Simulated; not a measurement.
# C₄H₄F₄: inputs that go wrong

3 inputs were typed for C₄H₄F₄. Each is run as it stands; the log then has to tell whether the result can be used.

Computed with an electronic-structure code, Gaussian basis. Level: the settings change from run to run.

## 1. The geometry

The geometry comes from an earlier relaxation with PBE0-D4 in a triple-zeta def2 set; it is a stationary point, not always the lowest conformer.

SMILES `FC1(F)CCC1(F)F`, 12 atoms, charge 0, spin multiplicity 1.

Atoms are counted from 1 here; the program's logs count them from 0.

Bond lengths: F1–C2 1.338 Å, C2–F3 1.349 Å, C2–C4 1.527 Å, C2–C6 1.552 Å, C4–C5 1.551 Å, C4–H9 1.089 Å, C4–H10 1.088 Å, C5–C6 1.527 Å, C5–H11 1.089 Å, C5–H12 1.088 Å, C6–F7 1.338 Å, C6–F8 1.349 Å. Angles: F1–C2–F3 108.1°, F1–C2–C4 118.1°, F1–C2–C6 117.2°, F3–C2–C4 112.6°, F3–C2–C6 111.0°, C4–C2–C6 88.8°, C2–C4–C5 88.9°, C2–C4–H9 110.7°, C2–C4–H10 115.1°, C5–C4–H9 112.7°, C5–C4–H10 117.5°, H9–C4–H10 110.5°, C4–C5–C6 88.9°, C4–C5–H11 112.7°, C4–C5–H12 117.5°, C6–C5–H11 110.7°, C6–C5–H12 115.1°, H11–C5–H12 110.5° and more.

## 2. Try 1

Input file in.yaml:

```yaml
crystal:
  periodic: [false, false, false]
  atoms:
    - {symbol: F, position_ang: [-3.808287, -1.397396, 0.669355]}
    - {symbol: C, position_ang: [-1.641084, -0.344165, 1.046234]}
    - {symbol: F, position_ang: [-1.652146, 0.750626, 3.409012]}
    - {symbol: C, position_ang: [0.663215, -1.947393, 0.676318]}
    - {symbol: C, position_ang: [2.015875, 0.489880, -0.776000]}
    - {symbol: C, position_ang: [-0.675054, 1.553601, -1.019885]}
    - {symbol: F, position_ang: [-0.902380, 4.100199, -0.463569]}
    - {symbol: F, position_ang: [-1.855125, 1.124578, -3.276473]}
    - {symbol: H, position_ang: [0.375709, -3.459898, -0.627221]}
    - {symbol: H, position_ang: [1.759895, -2.540107, 2.268583]}
    - {symbol: H, position_ang: [3.151829, 1.525219, 0.452196]}
    - {symbol: H, position_ang: [2.876915, 0.045841, -2.577996]}
basis:
  gaussian: {orbitals: cc-pVTZ, final_grid: {core_spheres: 8, valence_spheres: 7, degree: 23}}
hamiltonian: {xc: {name: r2SCAN}}
scf: {lower_state_search: light}
output: {forces: true}
```

Launch:

```bash
> dft run in.yaml --threads 4 --pin off --events-out ev --progress --plain --max-ram 11315MiB
```

The log of the run, cut to the lines that bear on the results:

```text
Functional definition: r2SCAN
  name "r2SCAN"
  cite "Furness, Kaplan, Ning, Perdew & Sun, J. Phys. Chem. Lett. 11, 8208 (2020) doi:10.1021/acs.jpclett.0c02405"
  cite "Furness, Kaplan, Ning, Perdew & Sun, J. Phys. Chem. Lett. 11, 9248 (2020) doi:10.1021/acs.jpclett.0c03077"
  parent r2scan
[...]
1480 factors; their error is unknown
[...]
mean field -15031.30125869 eV, -552.3901326748 hartree, gradient 6.1e-6 eV, S^2 0.000000; 10 other end points of the search recorded, 0 dependent functions left out
[...]
reference -15031.30127228 eV, -552.3901331745 hartree; 32, 32 occupied and 264, 264 virtual orbitals, 1480 factors
Total energy: -15031.30127228 eV, -552.3901331745 hartree
Atom 0 at    -3.808287    -1.397396     0.669355 Å, force     2.623698     1.145336     0.447175 eV/Å
Atom 1 at    -1.641084    -0.344165     1.046234 Å, force    -1.551782    -0.323064     0.945641 eV/Å
Atom 2 at    -1.652146     0.750626     3.409012 Å, force     0.082680    -0.986344    -1.992520 eV/Å
Atom 3 at     0.663215    -1.947393     0.676318 Å, force     0.110746    -2.403825     0.538519 eV/Å
Atom 4 at     2.015875     0.489880    -0.776000 Å, force     1.938051     1.253516    -0.601351 eV/Å
Atom 5 at    -0.675054     1.553601    -1.019885 Å, force    -0.825270     1.075959    -1.067299 eV/Å
Atom 6 at    -0.902380     4.100199    -0.463569 Å, force     0.283231    -2.195328    -0.477196 eV/Å
Atom 7 at    -1.855125     1.124578    -3.276473 Å, force     1.168787     0.351967     2.074563 eV/Å
Atom 8 at     0.375709    -3.459898    -0.627221 Å, force     0.615539     2.320529     2.120431 eV/Å
Atom 9 at     1.759895    -2.540107     2.268583 Å, force    -1.613277     0.812041    -2.590503 eV/Å
Atom 10 at     3.151829     1.525219     0.452196 Å, force    -1.741140    -1.784936    -2.216160 eV/Å
Atom 11 at     2.876915     0.045841    -2.577996 Å, force    -1.091263     0.734148     2.818701 eV/Å
Dipole moment:     2.285923    -1.251049    -0.141873 e Å
```

It took 25 s on 4 threads of Arm Neoverse V2, shared host; peak memory 0.39 GiB.

**Diagnosis.** The run converged, but a converged run isn't a right one. The coordinates are in bohr but typed as ångström. The shortest distance is 1.97 Å (C5–H11), against 1.09 Å in the relaxed molecule. Its energy is no property of the relaxed molecule. To mend it, take the coordinates from the file in ångström.

## 3. Try 2

Input file in.yaml:

```yaml
crystal:
  periodic: [false, false, false]
  atoms:
    - {symbol: F, position_ang: [-2.041908, -0.760282, 0.386365]}
    - {symbol: C, position_ang: [-0.856378, -0.170405, 0.578616]}
    - {symbol: F, position_ang: [-0.868434, 0.407314, 1.797607]}
    - {symbol: C, position_ang: [0.405615, -0.994564, 0.331518]}
    - {symbol: C, position_ang: [1.021880, 0.225476, -0.401256]}
    - {symbol: C, position_ang: [-0.376656, 0.830415, -0.506474]}
    - {symbol: F, position_ang: [-0.520597, 2.134424, -0.243345]}
    - {symbol: F, position_ang: [-0.964565, 0.574944, -1.693468]}
    - {symbol: H, position_ang: [0.196853, -1.826343, -0.340174]}
    - {symbol: H, position_ang: [0.908877, -1.347410, 1.229021]}
    - {symbol: H, position_ang: [1.654762, 0.829453, 0.247808]}
    - {symbol: H, position_ang: [1.517449, 0.041776, -1.352018]}
basis:
  gaussian: {orbitals: aug-pcseg-2}
magnetization: {spin_polarized: true, initial_magnetization: 1}
hamiltonian: {xc: {name: r2SCAN}}
```

Same command.

The log of the run:

```text
Error: a molecule whose nuclei and cores have a total charge of 64 cannot have a net charge of 0 together with 1 unpaired electrons
```

Wall time 0.05 s (4 threads of Arm Neoverse V2, shared host).

What is wrong: Refused before any calculation. The number of unpaired electrons doesn't fit the electron count. Fix: make charge and initial_magnetization agree: an even electron count takes an even number of unpaired electrons.

## 4. Try 3

Input file in.yaml:

```yaml
crystal:
  periodic: [false, false, false]
  atoms:
    - {symbol: F, position_ang: [-1.225145, -0.456169, 0.231819]}
    - {symbol: C, position_ang: [-0.513827, -0.102243, 0.405031]}
    - {symbol: F, position_ang: [-0.521060, 0.244389, 1.078564]}
    - {symbol: C, position_ang: [0.243369, -0.596738, 0.198911]}
    - {symbol: C, position_ang: [0.613128, 0.135286, -0.280879]}
    - {symbol: C, position_ang: [-0.263660, 0.498249, -0.354532]}
    - {symbol: F, position_ang: [-0.312358, 1.494097, -0.146007]}
    - {symbol: F, position_ang: [-0.578739, 0.344966, -1.016081]}
    - {symbol: H, position_ang: [0.118112, -1.095806, -0.204104]}
    - {symbol: H, position_ang: [0.636214, -0.808446, 0.860314]}
    - {symbol: H, position_ang: [1.158334, 0.497672, 0.148685]}
    - {symbol: H, position_ang: [0.910469, 0.029243, -0.811211]}
basis:
  gaussian: {orbitals: "6-31G*"}
hamiltonian: {xc: {name: CAM-B3LYP}}
accuracy: high
```

Same command.

The log of the run, cut to the lines that bear on the results:

```text
Functional definition: CAM-B3LYP
  name "CAM-B3LYP"
  cite "Yanai, Tew & Handy, Chem. Phys. Lett. 393, 51 (2004) doi:10.1016/j.cplett.2004.06.011"
  cite "Iikura, Tsuneda, Yanai & Hirao, J. Chem. Phys. 115, 3540 (2001) doi:10.1063/1.1383587"
  cite "Becke, Phys. Rev. A 38, 3098 (1988) doi:10.1103/PhysRevA.38.3098"
  cite "Lee, Yang & Parr, Phys. Rev. B 37, 785 (1988) doi:10.1103/PhysRevB.37.785"
  cite "Vosko, Wilk & Nusair, Can. J. Phys. 58, 1200 (1980) doi:10.1139/p80-159"
[...]
  # Exact exchange under (alpha + beta erf(omega r))/r, Becke's under what is left of 1/r.
[...]
2793 factors; integrals over basis functions are off by at most 3.1e-9 eV
346 factors; integrals over basis functions are off by at most 1.1e-9 eV
[...]
mean field -14861.85930589 eV, -546.1632557615 hartree, gradient 5.8e-8 eV, S^2 0.000000; 0 other end points of the search recorded, 0 dependent functions left out
reference -14861.85931904 eV, -546.1632562446 hartree; 32, 32 occupied and 96, 96 virtual orbitals, 2793 factors
Total energy: -14861.85931904 eV, -546.1632562446 hartree
```

It took 7 s on 4 threads of Arm Neoverse V2, shared host; peak memory 0.71 GiB.

**Diagnosis.** It ended without an error, which proves nothing about the input. The geometry is squeezed well below its size. The shortest distance is 0.62 Å (C5–H12), against 1.09 Å in the relaxed molecule. Its energy is no property of the relaxed molecule. Fix: use the relaxed coordinates.

## 5. Summary

| try | level | ended | cause | time |
| --- | --- | --- | --- | --- |
| 1 | r2SCAN/cc-pVTZ | converged | the coordinates are in bohr but typed as ångström | 25 s |
| 2 | r2SCAN/aug-pcseg-2 | refused | the number of unpaired electrons doesn't fit the electron count | 0.05 s |
| 3 | CAM-B3LYP/6-31G* | converged | the geometry is squeezed well below its size | 7 s |

In words: 2 converged, 1 refused. A refusal costs next to no computing time. The dangerous case is the input that converges on a wrong geometry, charge, spin, basis or grid: often only a look at the input shows it.
